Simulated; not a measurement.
**AlAs (singlet): PBE, BLYP, r2SCAN, B97M-V, PBE0, B3LYP, wB97M-V, B2PLYP over vertical spin and charge gaps, def2-QZVPP**

How well do these functionals follow the top wave-function level for AlAs (singlet) over vertical spin and charge gaps?

Program: an electronic-structure code, Gaussian basis. Level of theory: def2-QZVPP, all electrons in the functionals, frozen cores in the correlation of double hybrids and RPA. These are calculated values, not measurements.

The runs, in order: PBE, BLYP, r2SCAN, B97M-V, PBE0, B3LYP, wB97M-V, B2PLYP, at charge 0, singlet; charge 0, triplet; charge 1, doublet.

6 further runs of the same task are left out: 6 set aside as unsound or not needed.

## (1) What is computed

The geometry is a PBE0/def2-TZVP stationary point (not a proven minimum). No spin-orbit coupling is included. The filled d shell of As may be among the frozen orbitals whatever the setting's name suggests; the logs give the count.

2 atoms, charge 0, spin multiplicity 1.

Atoms are counted from 1 here; the program's logs count them from 0.

Bond lengths: Al1–As2 2.162 Å.

No dispersion term is added; B97M-V, wB97M-V hold VV10 nonlocal correlation. B3LYP takes the VWN-RPA correlation.

The geometry shown and the zero of energy belong to the point charge 0, singlet. The yardstick, RCCSD(T), and other wave-function levels (R restricted, U unrestricted, valence and pair active spaces) come from earlier runs.

## (2) PBE, charge 0, singlet

The input, in.yaml:

```yaml
crystal:
  periodic: [false, false, false]
  atoms:
    - {symbol: Al, position_ang: [0.000000, 0.000000, 0.000000]}
    - {symbol: As, position_ang: [0.000000, 0.000000, 2.162000]}
basis:
  gaussian: {orbitals: "def2-QZVPP.json"}
magnetization: {spin_polarized: true, initial_magnetization: 0}
hamiltonian: {xc: {name: PBE}}
output: {orbitals: {seedname: orbitals}}
```

The run is started by

```bash
> dft run in.yaml --threads 1 --pin off --events-out ev --progress --plain --max-ram 2393MiB
```

The program printed:

```text
Functional definition: PBE
  name "PBE"
  cite "Perdew, Burke & Ernzerhof, Phys. Rev. Lett. 77, 3865 (1996) doi:10.1103/PhysRevLett.77.3865"
  parent pbe
  parameter kappa = 0.804
  parameter beta = 0.06672455060314922
  exchange = pbe_x(kappa = kappa, mu = beta*pi^2/3)
  correlation = pbe_c(beta = beta)
833 factors; their error is unknown
mean field evaluation 1: about -67418.9115 eV, gradient 2.6e1 eV
mean field evaluation 2: about -67348.1365 eV, gradient 7.8e1 eV
mean field evaluation 4: about -67424.1855 eV, gradient 9.3e0 eV
mean field evaluation 8: about -67424.1862 eV, gradient 9.3e0 eV
mean field evaluation 16: about -67424.9293 eV, gradient 7.7e-1 eV
mean field evaluation 32: about -67425.2286 eV, gradient 4.3e-2 eV
mean field evaluation 64: about -67424.8512 eV, gradient 9.9e-4 eV
mean field evaluation 96: about -67423.4934 eV, gradient 4.1e-2 eV
mean field evaluation 128: about -67425.2286 eV, gradient 2.0e-6 eV
mean field evaluation 160: about -67423.7596 eV, gradient 7.8e0 eV
mean field evaluation 192: about -67425.2243 eV, gradient 2.4e-1 eV
mean field -67425.22863240 eV, -2477.8314497793 hartree, gradient 4.4e-6 eV, S^2 1.012559; 17 other end points of the search recorded, 0 dependent functions left out
reference -67425.22866450 eV, -2477.8314509589 hartree; 23, 23 occupied and 136, 136 virtual orbitals, 833 factors
Total energy: -67425.22866450 eV, -2477.8314509589 hartree
```

It took 52 s on 1 thread of Arm Neoverse V2, shared host; peak memory 0.36 GiB.

From the report: ⟨S²⟩ of the determinant 1.013 (pure singlet: 0.00). The determinant is far from a pure spin state, so its energy mixes those of several spin states (harmless only where they are near-degenerate, as at dissociation).

## (3) PBE, charge 0, triplet

Changes to in.yaml since step 2:

```diff
@@ -7,3 +7,3 @@
   gaussian: {orbitals: "def2-QZVPP.json"}
-magnetization: {spin_polarized: true, initial_magnetization: 0}
+magnetization: {spin_polarized: true, initial_magnetization: 2}
 hamiltonian: {xc: {name: PBE}}
```

Launched as before.

The program printed:

```text
Functional definition: PBE
  name "PBE"
  cite "Perdew, Burke & Ernzerhof, Phys. Rev. Lett. 77, 3865 (1996) doi:10.1103/PhysRevLett.77.3865"
  parent pbe
  parameter kappa = 0.804
  parameter beta = 0.06672455060314922
  exchange = pbe_x(kappa = kappa, mu = beta*pi^2/3)
  correlation = pbe_c(beta = beta)
833 factors; their error is unknown
mean field evaluation 1: about -67423.4503 eV, gradient 1.6e1 eV
mean field evaluation 2: about -67407.3340 eV, gradient 4.2e1 eV
mean field evaluation 4: about -67425.3174 eV, gradient 2.9e0 eV
mean field evaluation 8: about -67425.3616 eV, gradient 1.2e-1 eV
mean field evaluation 16: about -67425.3616 eV, gradient 3.5e-5 eV
mean field evaluation 32: about -67424.7292 eV, gradient 8.4e-1 eV
mean field -67425.36162501 eV, -2477.8363371675 hartree, gradient 3.5e-5 eV, S^2 2.005374; 6 other end points of the search recorded, 0 dependent functions left out
reference -67425.36165783 eV, -2477.8363383738 hartree; 24, 22 occupied and 135, 137 virtual orbitals, 833 factors
Total energy: -67425.36165783 eV, -2477.8363383738 hartree
```

Wall time 12 s (1 thread of Arm Neoverse V2, shared host); peak memory 0.3 GiB.

From the report: ⟨S²⟩ of the determinant 2.005 (pure triplet: 2.00).

From charge 0, singlet: -3.1 kcal/mol.

## (4) PBE, charge 1, doublet

Changes to in.yaml since step 3:

```diff
@@ -7,3 +7,4 @@
   gaussian: {orbitals: "def2-QZVPP.json"}
-magnetization: {spin_polarized: true, initial_magnetization: 2}
+total_charge: 1
+magnetization: {spin_polarized: true, initial_magnetization: 1}
 hamiltonian: {xc: {name: PBE}}
```

Same command.

The program printed, cut to the lines that bear on the results:

```text
Functional definition: PBE
  name "PBE"
  cite "Perdew, Burke & Ernzerhof, Phys. Rev. Lett. 77, 3865 (1996) doi:10.1103/PhysRevLett.77.3865"
  parent pbe
[...]
833 factors; their error is unknown
[...]
mean field -67417.20761128 eV, -2477.5366826899 hartree, gradient 6.9e-6 eV, S^2 1.669574; 18 other end points of the search recorded, 0 dependent functions left out
reference -67417.20764838 eV, -2477.5366840534 hartree; 23, 22 occupied and 136, 137 virtual orbitals, 833 factors
Total energy: -67417.20764838 eV, -2477.5366840534 hartree
```

It took 50 s on 1 thread of Arm Neoverse V2, shared host; peak memory 0.36 GiB.

From the report: ⟨S²⟩ of the determinant 1.670 (pure doublet: 0.75). The determinant is far from a pure spin state, so its energy mixes those of several spin states (harmless only where they are near-degenerate, as at dissociation).

From charge 0, singlet: +185.0 kcal/mol.

## (5) BLYP, charge 0, singlet

The input, in.yaml:

```yaml
crystal:
  periodic: [false, false, false]
  atoms:
    - {symbol: Al, position_ang: [0.000000, 0.000000, 0.000000]}
    - {symbol: As, position_ang: [0.000000, 0.000000, 2.162000]}
basis:
  gaussian: {orbitals: "def2-QZVPP.json"}
magnetization: {spin_polarized: true, initial_magnetization: 0}
hamiltonian: {xc: {name: BLYP}}
```

Launched as before.

The program printed, cut to the lines that bear on the results:

```text
Functional definition: BLYP
  name "BLYP"
  cite "Becke, Phys. Rev. A 38, 3098 (1988) doi:10.1103/PhysRevA.38.3098"
  cite "Lee, Yang & Parr, Phys. Rev. B 37, 785 (1988) doi:10.1103/PhysRevB.37.785"
[...]
833 factors; their error is unknown
[...]
mean field -67439.67717172 eV, -2478.3624238058 hartree, gradient 2.3e-6 eV, S^2 0.993666; 19 other end points of the search recorded, 0 dependent functions left out
reference -67439.67740712 eV, -2478.3624324564 hartree; 23, 23 occupied and 136, 136 virtual orbitals, 833 factors
Total energy: -67439.67740712 eV, -2478.3624324564 hartree
```

Run time: 63 s. Hardware: 1 thread of Arm Neoverse V2, shared host; peak memory 0.36 GiB.

From the report: ⟨S²⟩ of the determinant 0.994 (pure singlet: 0.00). The determinant is far from a pure spin state, so its energy mixes those of several spin states (harmless only where they are near-degenerate, as at dissociation).

## (6) BLYP, charge 0, triplet

Changes to in.yaml since step 5:

```diff
@@ -7,3 +7,3 @@
   gaussian: {orbitals: "def2-QZVPP.json"}
-magnetization: {spin_polarized: true, initial_magnetization: 0}
+magnetization: {spin_polarized: true, initial_magnetization: 2}
 hamiltonian: {xc: {name: BLYP}}
```

Launched as before.

The program printed:

```text
Functional definition: BLYP
  name "BLYP"
  cite "Becke, Phys. Rev. A 38, 3098 (1988) doi:10.1103/PhysRevA.38.3098"
  cite "Lee, Yang & Parr, Phys. Rev. B 37, 785 (1988) doi:10.1103/PhysRevB.37.785"
  parameter beta = 0.0042
  parameter a = 0.04918
  parameter b = 0.132
  parameter c = 0.2533
  parameter d = 0.349
  exchange = b88_x(beta = beta)
  correlation = lyp_c(a = a, b = b, c = c, d = d)
833 factors; their error is unknown
mean field evaluation 1: about -67437.7176 eV, gradient 1.7e1 eV
mean field evaluation 2: about -67418.8769 eV, gradient 4.5e1 eV
mean field evaluation 4: about -67439.6041 eV, gradient 5.3e0 eV
mean field evaluation 8: about -67439.7972 eV, gradient 9.2e-2 eV
mean field evaluation 16: about -67439.7927 eV, gradient 3.9e-5 eV
mean field evaluation 32: about -67439.7928 eV, gradient 2.2e-3 eV
mean field -67439.79265534 eV, -2478.3666677503 hartree, gradient 3.0e-5 eV, S^2 2.004067; 6 other end points of the search recorded, 0 dependent functions left out
reference -67439.79289139 eV, -2478.3666764252 hartree; 24, 22 occupied and 135, 137 virtual orbitals, 833 factors
Total energy: -67439.79289139 eV, -2478.3666764252 hartree
```

It took 14 s on 1 thread of Arm Neoverse V2, shared host; peak memory 0.3 GiB.

From the report: ⟨S²⟩ of the determinant 2.004 (pure triplet: 2.00).

From charge 0, singlet: -2.7 kcal/mol.

## (7) BLYP, charge 1, doublet

Changes to in.yaml since step 6:

```diff
@@ -7,3 +7,4 @@
   gaussian: {orbitals: "def2-QZVPP.json"}
-magnetization: {spin_polarized: true, initial_magnetization: 2}
+total_charge: 1
+magnetization: {spin_polarized: true, initial_magnetization: 1}
 hamiltonian: {xc: {name: BLYP}}
```

Launched as before.

The program printed, cut to the lines that bear on the results:

```text
Functional definition: BLYP
  name "BLYP"
  cite "Becke, Phys. Rev. A 38, 3098 (1988) doi:10.1103/PhysRevA.38.3098"
  cite "Lee, Yang & Parr, Phys. Rev. B 37, 785 (1988) doi:10.1103/PhysRevB.37.785"
[...]
833 factors; their error is unknown
[...]
mean field -67431.79724426 eV, -2478.0728418127 hartree, gradient 9.7e-6 eV, S^2 1.536459; 19 other end points of the search recorded, 0 dependent functions left out
reference -67431.79749745 eV, -2478.0728511172 hartree; 23, 22 occupied and 136, 137 virtual orbitals, 833 factors
Total energy: -67431.79749745 eV, -2478.0728511172 hartree
```

Wall time 52 s (1 thread of Arm Neoverse V2, shared host); peak memory 0.36 GiB.

From the report: ⟨S²⟩ of the determinant 1.536 (pure doublet: 0.75). The determinant is far from a pure spin state, so its energy mixes those of several spin states (harmless only where they are near-degenerate, as at dissociation).

From charge 0, singlet: +181.7 kcal/mol.

## (8) r2SCAN, charge 0, singlet

The input, in.yaml:

```yaml
crystal:
  periodic: [false, false, false]
  atoms:
    - {symbol: Al, position_ang: [0.000000, 0.000000, 0.000000]}
    - {symbol: As, position_ang: [0.000000, 0.000000, 2.162000]}
basis:
  gaussian: {orbitals: "def2-QZVPP.json"}
magnetization: {spin_polarized: true, initial_magnetization: 0}
hamiltonian: {xc: {name: r2SCAN}}
```

The command is unchanged.

The program printed, cut to the lines that bear on the results:

```text
Functional definition: r2SCAN
  name "r2SCAN"
  cite "Furness, Kaplan, Ning, Perdew & Sun, J. Phys. Chem. Lett. 11, 8208 (2020) doi:10.1021/acs.jpclett.0c02405"
  cite "Furness, Kaplan, Ning, Perdew & Sun, J. Phys. Chem. Lett. 11, 9248 (2020) doi:10.1021/acs.jpclett.0c03077"
  parent r2scan
[...]
833 factors; their error is unknown
[...]
mean field -67436.92357495 eV, -2478.2612309909 hartree, gradient 1.1e-5 eV, S^2 1.025081; 13 other end points of the search recorded, 0 dependent functions left out
reference -67436.92359246 eV, -2478.2612316345 hartree; 23, 23 occupied and 136, 136 virtual orbitals, 833 factors
Total energy: -67436.92359246 eV, -2478.2612316345 hartree
```

Run time: 1.7 min. Hardware: 1 thread of Arm Neoverse V2, shared host; peak memory 0.41 GiB.

From the report: ⟨S²⟩ of the determinant 1.025 (pure singlet: 0.00). The determinant is far from a pure spin state, so its energy mixes those of several spin states (harmless only where they are near-degenerate, as at dissociation).

## (9) r2SCAN, charge 0, triplet

Changes to in.yaml since step 8:

```diff
@@ -7,3 +7,3 @@
   gaussian: {orbitals: "def2-QZVPP.json"}
-magnetization: {spin_polarized: true, initial_magnetization: 0}
+magnetization: {spin_polarized: true, initial_magnetization: 2}
 hamiltonian: {xc: {name: r2SCAN}}
```

Launched as before.

The program printed, cut to the lines that bear on the results:

```text
Functional definition: r2SCAN
  name "r2SCAN"
  cite "Furness, Kaplan, Ning, Perdew & Sun, J. Phys. Chem. Lett. 11, 8208 (2020) doi:10.1021/acs.jpclett.0c02405"
  cite "Furness, Kaplan, Ning, Perdew & Sun, J. Phys. Chem. Lett. 11, 9248 (2020) doi:10.1021/acs.jpclett.0c03077"
  parent r2scan
[...]
833 factors; their error is unknown
[...]
mean field -67437.01453744 eV, -2478.2645738006 hartree, gradient 4.4e-5 eV, S^2 2.012693; 6 other end points of the search recorded, 0 dependent functions left out
reference -67437.01455486 eV, -2478.2645744410 hartree; 24, 22 occupied and 135, 137 virtual orbitals, 833 factors
Total energy: -67437.01455486 eV, -2478.2645744410 hartree
```

It took 33 s on 1 thread of Arm Neoverse V2, shared host; peak memory 0.34 GiB.

From the report: ⟨S²⟩ of the determinant 2.013 (pure triplet: 2.00).

From charge 0, singlet: -2.1 kcal/mol.

## (10) r2SCAN, charge 1, doublet

Changes to in.yaml since step 9:

```diff
@@ -7,3 +7,4 @@
   gaussian: {orbitals: "def2-QZVPP.json"}
-magnetization: {spin_polarized: true, initial_magnetization: 2}
+total_charge: 1
+magnetization: {spin_polarized: true, initial_magnetization: 1}
 hamiltonian: {xc: {name: r2SCAN}}
```

Launched as before.

The program printed, cut to the lines that bear on the results:

```text
Functional definition: r2SCAN
  name "r2SCAN"
  cite "Furness, Kaplan, Ning, Perdew & Sun, J. Phys. Chem. Lett. 11, 8208 (2020) doi:10.1021/acs.jpclett.0c02405"
  cite "Furness, Kaplan, Ning, Perdew & Sun, J. Phys. Chem. Lett. 11, 9248 (2020) doi:10.1021/acs.jpclett.0c03077"
  parent r2scan
[...]
833 factors; their error is unknown
[...]
mean field -67428.92047866 eV, -2477.9671226269 hartree, gradient 4.9e-6 eV, S^2 1.770807; 7 other end points of the search recorded, 0 dependent functions left out
reference -67428.92049369 eV, -2477.9671231793 hartree; 23, 22 occupied and 136, 137 virtual orbitals, 833 factors
Total energy: -67428.92049369 eV, -2477.9671231793 hartree
```

Run time: 73 s. Hardware: 1 thread of Arm Neoverse V2, shared host; peak memory 0.4 GiB.

From the report: ⟨S²⟩ of the determinant 1.771 (pure doublet: 0.75). The determinant is far from a pure spin state, so its energy mixes those of several spin states (harmless only where they are near-degenerate, as at dissociation).

From charge 0, singlet: +184.6 kcal/mol.

## (11) B97M-V, charge 0, singlet

The input, in.yaml:

```yaml
crystal:
  periodic: [false, false, false]
  atoms:
    - {symbol: Al, position_ang: [0.000000, 0.000000, 0.000000]}
    - {symbol: As, position_ang: [0.000000, 0.000000, 2.162000]}
basis:
  gaussian: {orbitals: "def2-QZVPP.json"}
magnetization: {spin_polarized: true, initial_magnetization: 0}
hamiltonian: {xc: {name: B97M-V}}
```

The command is unchanged.

The program printed, cut to the lines that bear on the results:

```text
Functional definition: B97M-V
  name "B97M-V"
  cite "Mardirossian & Head-Gordon, J. Chem. Phys. 142, 074111 (2015) doi:10.1063/1.4907719"
  cite "Becke, J. Chem. Phys. 107, 8554 (1997) doi:10.1063/1.475007"
  cite "Vydrov & Van Voorhis, J. Chem. Phys. 133, 244103 (2010) doi:10.1063/1.3521275"
  # Of w^i u^j: cxij and so on, Table III.
[...]
  gx(w, u) = cx00 + cx01*u + cx02*u^2 + (cx10 + cx11*u)*w
  gss(w, u) = css00 + css02*u^2 + css10*w + (css32*w^3 + css42*w^4)*u^2
  gos(w, u) = cos00 + cos01*u + cos03*u^3 + cos10*w + cos32*w^3*u^2
[...]
      + integral(e_c_pw_mod_opposite_spin*gos(b97_w_opposite, b97_u_opposite)) + vv10(b, c)
833 factors; their error is unknown
[...]
mean field -67424.79129065 eV, -2477.8153777664 hartree, gradient 3.4e-6 eV, S^2 1.015515; 14 other end points of the search recorded, 0 dependent functions left out
reference -67424.79133810 eV, -2477.8153795103 hartree; 23, 23 occupied and 136, 136 virtual orbitals, 833 factors
Total energy: -67424.79133810 eV, -2477.8153795103 hartree
```

Wall time 3 min (1 thread of Arm Neoverse V2, shared host); peak memory 0.48 GiB.

From the report: ⟨S²⟩ of the determinant 1.016 (pure singlet: 0.00). The determinant is far from a pure spin state, so its energy mixes those of several spin states (harmless only where they are near-degenerate, as at dissociation).

## (12) B97M-V, charge 0, triplet

Changes to in.yaml since step 11:

```diff
@@ -7,3 +7,3 @@
   gaussian: {orbitals: "def2-QZVPP.json"}
-magnetization: {spin_polarized: true, initial_magnetization: 0}
+magnetization: {spin_polarized: true, initial_magnetization: 2}
 hamiltonian: {xc: {name: B97M-V}}
```

Same command.

The program printed, cut to the lines that bear on the results:

```text
Functional definition: B97M-V
  name "B97M-V"
  cite "Mardirossian & Head-Gordon, J. Chem. Phys. 142, 074111 (2015) doi:10.1063/1.4907719"
  cite "Becke, J. Chem. Phys. 107, 8554 (1997) doi:10.1063/1.475007"
  cite "Vydrov & Van Voorhis, J. Chem. Phys. 133, 244103 (2010) doi:10.1063/1.3521275"
  # Of w^i u^j: cxij and so on, Table III.
[...]
  gx(w, u) = cx00 + cx01*u + cx02*u^2 + (cx10 + cx11*u)*w
  gss(w, u) = css00 + css02*u^2 + css10*w + (css32*w^3 + css42*w^4)*u^2
  gos(w, u) = cos00 + cos01*u + cos03*u^3 + cos10*w + cos32*w^3*u^2
[...]
      + integral(e_c_pw_mod_opposite_spin*gos(b97_w_opposite, b97_u_opposite)) + vv10(b, c)
833 factors; their error is unknown
[...]
mean field -67424.93523311 eV, -2477.8206675542 hartree, gradient 1.3e-5 eV, S^2 2.008253; 6 other end points of the search recorded, 0 dependent functions left out
reference -67424.93528129 eV, -2477.8206693248 hartree; 24, 22 occupied and 135, 137 virtual orbitals, 833 factors
Total energy: -67424.93528129 eV, -2477.8206693248 hartree
```

Wall time 48 s (1 thread of Arm Neoverse V2, shared host); peak memory 0.4 GiB.

From the report: ⟨S²⟩ of the determinant 2.008 (pure triplet: 2.00).

From charge 0, singlet: -3.3 kcal/mol.

## (13) B97M-V, charge 1, doublet

Changes to in.yaml since step 12:

```diff
@@ -7,3 +7,4 @@
   gaussian: {orbitals: "def2-QZVPP.json"}
-magnetization: {spin_polarized: true, initial_magnetization: 2}
+total_charge: 1
+magnetization: {spin_polarized: true, initial_magnetization: 1}
 hamiltonian: {xc: {name: B97M-V}}
```

Same command.

The program printed, cut to the lines that bear on the results:

```text
Functional definition: B97M-V
  name "B97M-V"
  cite "Mardirossian & Head-Gordon, J. Chem. Phys. 142, 074111 (2015) doi:10.1063/1.4907719"
  cite "Becke, J. Chem. Phys. 107, 8554 (1997) doi:10.1063/1.475007"
  cite "Vydrov & Van Voorhis, J. Chem. Phys. 133, 244103 (2010) doi:10.1063/1.3521275"
  # Of w^i u^j: cxij and so on, Table III.
[...]
  gx(w, u) = cx00 + cx01*u + cx02*u^2 + (cx10 + cx11*u)*w
  gss(w, u) = css00 + css02*u^2 + css10*w + (css32*w^3 + css42*w^4)*u^2
  gos(w, u) = cos00 + cos01*u + cos03*u^3 + cos10*w + cos32*w^3*u^2
[...]
      + integral(e_c_pw_mod_opposite_spin*gos(b97_w_opposite, b97_u_opposite)) + vv10(b, c)
833 factors; their error is unknown
[...]
mean field -67416.87267243 eV, -2477.5243739143 hartree, gradient 3.6e-6 eV, S^2 1.747150; 18 other end points of the search recorded, 0 dependent functions left out
reference -67416.87272647 eV, -2477.5243759003 hartree; 23, 22 occupied and 136, 137 virtual orbitals, 833 factors
Total energy: -67416.87272647 eV, -2477.5243759003 hartree
```

Wall time 3.6 min (1 thread of Arm Neoverse V2, shared host); peak memory 0.49 GiB.

From the report: ⟨S²⟩ of the determinant 1.747 (pure doublet: 0.75). The determinant is far from a pure spin state, so its energy mixes those of several spin states (harmless only where they are near-degenerate, as at dissociation).

From charge 0, singlet: +182.6 kcal/mol.

## (14) PBE0, charge 0, singlet

The input, in.yaml:

```yaml
crystal:
  periodic: [false, false, false]
  atoms:
    - {symbol: Al, position_ang: [0.000000, 0.000000, 0.000000]}
    - {symbol: As, position_ang: [0.000000, 0.000000, 2.162000]}
basis:
  gaussian: {orbitals: "def2-QZVPP.json"}
magnetization: {spin_polarized: true, initial_magnetization: 0}
hamiltonian: {xc: {name: PBE0}}
output: {orbitals: {seedname: orbitals}}
```

The command is unchanged.

The program printed, cut to the lines that bear on the results:

```text
Functional definition: PBE0
  name "PBE0"
  cite "Adamo & Barone, J. Chem. Phys. 110, 6158 (1999) doi:10.1063/1.478522"
  cite "Perdew, Burke & Ernzerhof, Phys. Rev. Lett. 77, 3865 (1996) doi:10.1103/PhysRevLett.77.3865"
  parent pbe
[...]
957 factors; their error is unknown
[...]
mean field -67427.40746351 eV, -2477.9115203457 hartree, gradient 4.0e-6 eV, S^2 1.018451; 13 other end points of the search recorded, 0 dependent functions left out
reference -67427.40748775 eV, -2477.9115212366 hartree; 23, 23 occupied and 136, 136 virtual orbitals, 957 factors
Total energy: -67427.40748775 eV, -2477.9115212366 hartree
```

Wall time 71 s (1 thread of Arm Neoverse V2, shared host); peak memory 0.56 GiB.

From the report: ⟨S²⟩ of the determinant 1.018 (pure singlet: 0.00). The determinant is far from a pure spin state, so its energy mixes those of several spin states (harmless only where they are near-degenerate, as at dissociation).

(Part 1 of 2 ends here.)
